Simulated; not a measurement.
# Ba2Cd: response to strain, part 2 of 2

Ba2Cd is deformed so: zz strain of -2 %. What stress and forces result, by LAPW, PAW and all-electron datasets made for the crystal?

DFT PBEsol; a database cell (COD). «Crystal datasets» are all-electron PAW datasets made for this crystal.

### Step 5. All-electron PAW on datasets made for the crystal

Input file input.yaml:

```yaml
crystal:
  lattice:
    - [-2.136, 2.136, 7.448]
    - [2.136, -2.136, 7.448]
    - [2.136, 2.136, -7.448]
  atoms:
    - { symbol: Ba, position: [0.37, 0.37, 0.0] }
    - { symbol: Ba, position: [0.63, 0.63, 0.0] }
    - { symbol: Cd, position: [0.0, 0.0, 0.0] }
kpoints:
  mp_grid: { grid: [14, 14, 14] }
scf:
  occupations: { method: fermi_dirac, width: 0.05 }
hamiltonian:
  xc: pbesol
  pseudopotentials: { kind: all_electron, datasets: crystal }
output:
  forces: true
  stress: true
  eigenvalues: true
  efg: { contact_densities: true }
```

The run is started by

```
$ dft run input.yaml --threads 1 --pin off --max-ram 4096MiB --backend cpu --events-out ev --progress --plain --runs-dir out
```

The log of the run:

```text
basis.fft_grid_basis auto: the FFT boxes are laid along the combinations [[1, 0, 1], [0, 1, 1], [0, 0, 1]] of the cell's own vectors, 4.272, 4.272 and 8.037 Å long. The dense box has 24×24×45 points. Along the cell's own vectors, as sized, it would have 45×45×45, 3.52 times as many. Of the 16 symmetry operations that the crystal satisfies within crystal.symmetry.tolerance (time reversal apart; of a slab, those that keep its plane) the dense box along the cell's own vectors carries 16, and the one as laid loses 12 of those. basis.fft_grid_basis: typed keeps the cell's own vectors: state it where this run's energies or levels are differenced outside the engine with another run's, or held beside a run that keeps those vectors.
hamiltonian.pseudopotentials.datasets: crystal makes datasets for this crystal and solves the spheres of its atoms anew in each pass: cutoff 240.0 eV, the density's 960.0 eV; for an error of 0.50 meV an atom under PBE, 1.5 meV for the cell; an energy difference from a run of another recipe may be off by several times the error for the cell, under r2SCAN by more, where some 0.1 meV an atom stays at smaller errors; Cd in spheres of 1.376 Å, 12 of its electrons in bands; Ba in spheres of 1.376 Å, 10 of its electrons in bands
band count auto-derived: 22 (N_el = 32.0; filled up to band 16; 20 by the electrons, moments and atoms)
Cd, Ba: output.efg is read without spin–orbit coupling, which moves field gradients at and beside such atoms by some per cent and up to a factor of two; PAW files take it under magnetization.noncollinear and magnetization.spin_orbit
Engine: dft
Pseudopotentials: kind: all_electron
Pseudopotential: Ba, paw, valence charge 10, recommended cutoff 240 eV (normal), Koelling and Harmon's equation, gaussian nucleus
Pseudopotential: Cd, paw, valence charge 12, recommended cutoff 240 eV (normal), Koelling and Harmon's equation, gaussian nucleus
Functional definition: PBEsol
  exchange = pbesol_x
  correlation = pbesol_c
Crystal: 3 atoms, lattice volume = 135.926 Å³
Basis set: ecut = 240 eV, 1191 PW (Γ), FFT grids on a1+a3, a2+a3, a3, exchange–correlation on 48×48×90 points (8 copies of the dense FFT grid, shifted against one another)
Bands: 22, of which v1, the nominal top of the filled ones, is band 16 counted from 1 (15 counted from 0)
Symmetry: 16 space group operations
Space group: I4/mmm (ITA 139), of the structure as read, at distance tolerance 5.1e-5 Å
k-points: 244 of 2744
Non-local potential: Ba, projectors of the file, l = 0: 2, l = 1: 2, l = 2: 2, l = 3: 2
Non-local potential: Cd, projectors of the file, l = 0: 1, l = 1: 1, l = 2: 2
PAW form: soft (Blöchl's): semilocal exchange-correlation on the pseudo side does not see the compensation charge
PAW one-centre angular grid: Ba, 194 points (default); XC on its mesh's 1851 points in the sphere
PAW one-centre angular grid: Cd, 590 points (default); XC on its mesh's 1869 points in the sphere
Initial density: superposition of atomic densities (neutral atoms: chi_scale 0, normalization atom)
Initial wavefunctions: pseudopotential atomic-orbital guess
Functional: x = pbesol(κ = 0.804, μ = 0.12345679012345678), c = pbesol(β = 0.046)
iter 1 solved again at ethr=3.30e-3 eV; its pass at ethr=1.00e-1 eV (dr2=1.06e0 eV) is discarded
SCF iter   1: F=—  HF=-594736.767307 eV  |F-HF|=—  |Δ(HF+E_count)|=         —  Δρ=1.84e-2  dr2=1.01e0  ethr=3.30e-3  ⟨swp⟩=5.2  Hψ=34332  notcnv=0
preconditioner: auto → Kerker (q_TF=auto, 2.144 Å⁻¹)  [metal: Δε(μ)=0.008 eV  Ē_g=10.503 eV  σ=0.050 eV  W_gap=0.04  n_scr=24 (ndim 8)  ℏωp=16.9 eV  f_vac=0.000  D(μ)=2.99/eV (n_scr^D=20)]
SCF iter   2: F=—  HF=-594736.599324 eV  |F-HF|=—  |Δ(HF+E_count)|=   1.68e-1  Δρ=1.01e-2  dr2=4.33e-1  ethr=3.17e-3  ⟨swp⟩=2.1  Hψ=10766  notcnv=0  defer=2
iter 3 solved again at ethr=9.21e-5 eV; its pass at ethr=1.35e-3 eV (dr2=2.95e-2 eV) is discarded
SCF iter   3: F=—  HF=-594736.508029 eV  |F-HF|=—  |Δ(HF+E_count)|=   9.13e-2  Δρ=2.18e-3  dr2=2.74e-2  ethr=9.21e-5  ⟨swp⟩=3.9  Hψ=25624  notcnv=0  defer=113
SCF iter   4: F=—  HF=-594736.506402 eV  |F-HF|=—  |Δ(HF+E_count)|=   1.63e-3  Δρ=1.64e-3  dr2=6.75e-3  ethr=8.55e-5  ⟨swp⟩=3.6  Hψ=11757  notcnv=0  defer=98
SCF iter   5: F=—  HF=-594736.506905 eV  |F-HF|=—  |Δ(HF+E_count)|=   5.04e-4  Δρ=4.35e-4  dr2=8.32e-4  ethr=2.11e-5  ⟨swp⟩=3.3  Hψ=11059  notcnv=0  defer=37
SCF iter   6: F=—  HF=-594736.506736 eV  |F-HF|=—  |Δ(HF+E_count)|=   1.69e-4  Δρ=1.68e-4  dr2=2.64e-5  ethr=2.60e-6  ⟨swp⟩=4.1  Hψ=15341  notcnv=0  defer=30
SCF iter   7: F=—  HF=-594736.506766 eV  |F-HF|=—  |Δ(HF+E_count)|=   2.93e-5  Δρ=8.18e-5  dr2=8.67e-6  ethr=8.27e-8  ⟨swp⟩=4.1  Hψ=12366  notcnv=0  defer=14
SCF iter   8: F=—  HF=-594736.506768 eV  |F-HF|=—  |Δ(HF+E_count)|=   2.59e-6  Δρ=1.72e-5  dr2=7.05e-7  ethr=2.71e-8  ⟨swp⟩=3.0  Hψ=10177  notcnv=0  defer=11
SCF iter   9: F=—  HF=-594736.506768 eV  |F-HF|=—  |Δ(HF+E_count)|=   4.55e-8  Δρ=8.47e-6  dr2=1.27e-7  ethr=2.20e-9  ⟨swp⟩=4.0  Hψ=12611  notcnv=0  defer=8
SCF iter  10: F=-594736.506768 eV  HF=-594736.506768 eV  |F-HF|=5.24e-9  |Δ(HF+E_count)|=   1.37e-8  Δρ=2.39e-6  dr2=1.23e-8  ethr=3.96e-10  ⟨swp⟩=3.1  Hψ=10576  notcnv=0  defer=4
SCF 1 converged in 10 iterations: F = -594736.506769 eV  dr2 = 1.23e-8
  Residual-converged pass: ⟨swp⟩=4.8  Hψ=17376  notcnv=0  max |occ|·‖R‖ = 6.5e-6 eV (tolerance 6.5e-6 eV)  dr2=1.33e-8  dr2_onsite=8.28e-9  max |Δocc| = 1.9e-8
SCF converged after 10 iterations
Free energy (F): -594736.506769 eV
Harris-Foulkes:  -594736.506769 eV  (|F-HF|=5.24e-9)
Internal energy: -594736.479684 eV  (E = F + TS)
E sigma→0 (E₀):  -594736.493227 eV
Entropy (-TS):   -0.027084 eV (-9.028 meV/atom)
Past the cutoff: the bands carry plane waves up to 1.75 times it, of which those up to 1.5 times it add -0.000373 eV an atom, each by itself; the spheres take 0.000322 eV an atom off the energy for waves past 1.75 times it
By the cutoff:   a pressure is off by up to 0.005 GPa (1.2 times the spheres' own share and the shells' term, over an atom's volume, and 0.004 GPa: a bound that held against runs at twice the plane waves)
Past the cutoffs: a stress includes 0.0007 GPa for waves and charges beyond them, in addition to the slope of what the spheres take
In the spheres:  the bands' charges fall short by 1.3e-6 e at most (sound up to 1e-3)
Fermi energy:    9.486612 eV
--- Per-component energies (eV) ---
  The terms above E_closure are by the made datasets' own strengths, without shells solved beside the bands.
--- Forces (eV/Å), atoms counted from 1 ---
  atom   1  Ba     0.00000000    -0.00000000    -0.04352022
  atom   2  Ba     0.00000000     0.00000000     0.04352022
  atom   3  Cd     0.00000000    -0.00000000    -0.00000000
  max |Σ_I F_I| component: 1.39e-17 eV/Å
--- Stress (GPa, compression-positive) ---
       -0.683466      -0.000000       0.000000
       -0.000000      -0.683466      -0.000000
        0.000000       0.000000      -0.291195
  P = ⅓ Tr σ = -0.5527 GPa (-5.527 kbar)
--- PAW observables at the nuclei: V_zz in 10²¹ V/m², potentials from the cell's mean, atoms counted from 1 ---
  atom   1  Ba V_zz =    +2.212241   η = 0.0000   by run symmetry: allowed
            electrostatic potential = -9618.621194 V   contact ρ = 2062291.054539 e/Å³
  atom   2  Ba V_zz =    +2.212241   η = 0.0000   by run symmetry: allowed
            electrostatic potential = -9618.621194 V   contact ρ = 2062291.054539 e/Å³
  atom   3  Cd V_zz =    +1.760287   η = 0.0000   by run symmetry: allowed
            electrostatic potential = -7702.490125 V   contact ρ = 1034431.595447 e/Å³
--- Band table (eV; the first three rows and the last of 244) ---
  k-point 0: bands = ["-19.0893", "-19.0358", "-4.6390", "-4.0710", "-4.0710", "-4.0700", "-4.0700", "-4.0075", "0.9998", "1.0633", "1.0654", "1.0821", "1.0821", "4.9173", "8.1810", "9.2323", "10.0987", "10.3336", "10.8231", "11.4441"]
  k-point 1: bands = ["-19.0865", "-19.0339", "-4.6285", "-4.0972", "-4.0882", "-4.0882", "-4.0880", "-4.0046", "1.0091", "1.0630", "1.0670", "1.0755", "1.0811", "5.0236", "8.3252", "9.1195", "10.1784", "10.2765", "10.8482", "11.4706"]
  k-point 2: bands = ["-19.0786", "-19.0283", "-4.5998", "-4.1663", "-4.1380", "-4.1357", "-4.1329", "-4.0022", "1.0350", "1.0580", "1.0605", "1.0752", "1.0782", "5.3127", "8.7194", "8.9331", "10.0871", "10.3879", "10.9242", "11.5488"]
  k-point 243: bands = ["-19.0745", "-19.0509", "-4.4788", "-4.1906", "-4.1127", "-4.1127", "-4.0275", "-4.0275", "0.9997", "1.0610", "1.0654", "1.0823", "1.0823", "5.1989", "7.3413", "9.8434", "9.8951", "10.7317", "11.0012", "11.0828"]
```

Wall time 1.8 min (1 thread of Arm Neoverse V1, shared host); peak memory 1.6 GiB.

In short: pressure -0.55 GPa; no gap; largest force 0.044 eV/Å; Vzz Ba1 2.21 (η = 0.00), Cd3 1.76 (η = 0.00) (10²¹ V/m²).

### Step 6. Stress and forces compared

Stress (GPa, compression positive):

```csv
method,xx,yy,zz,yz,xz,xy
LAPW,-0.68,-0.68,-0.29,0.00,0.00,0.00
PAW,-0.68,-0.68,-0.29,0.00,0.00,0.00
crystal datasets,-0.68,-0.68,-0.29,0.00,0.00,0.00
```

Forces (eV/Å):

```csv
atom,LAPW x,LAPW y,LAPW z,PAW x,PAW y,PAW z,crystal datasets x,crystal datasets y,crystal datasets z
Ba1,0.000,0.000,-0.043,0.000,0.000,-0.044,0.000,0.000,-0.044
Ba2,0.000,0.000,0.043,0.000,0.000,0.044,0.000,0.000,0.044
Cd3,0.000,0.000,0.000,0.000,0.000,0.000,0.000,0.000,0.000
```

| method | pressure (GPa) | largest force (eV/Å) | Vzz Ba1 (10²¹ V/m²) | Vzz Cd3 (10²¹ V/m²) | SCF cycles, by the record's count |
| --- | --- | --- | --- | --- | --- |
| LAPW | -0.55 | 0.043 | – | – | 11 |
| PAW | -0.55 | 0.044 | 2.20 | 1.72 | 6 |
| crystal datasets | -0.55 | 0.044 | 2.21 | 1.76 | 10 |

### Step 7. What came out

The summary covers parts 1 to 2.

```
                                 quantity                                              value
                                 pressure  LAPW -0.55, PAW -0.55, crystal datasets -0.55 GPa
largest shear or deviatoric stress (LAPW)                                           0.26 GPa
```

The largest part of the stress beyond the pressure is 0.26 GPa in size, in the zz component; the atoms are carried along and not relaxed. No run of the undeformed cell stands beside it, so pressure and stress hold what the given cell had before the change, as far as its symmetry allows. PAW: stress within 0.01 GPa of LAPW, forces within 1 meV/Å. Crystal datasets: stress within 0.01 GPa of LAPW, forces within 1 meV/Å. Spin-orbit coupling is left out, though the cell holds Ba; in elements this heavy it can shift bands and gaps by tenths of an eV.
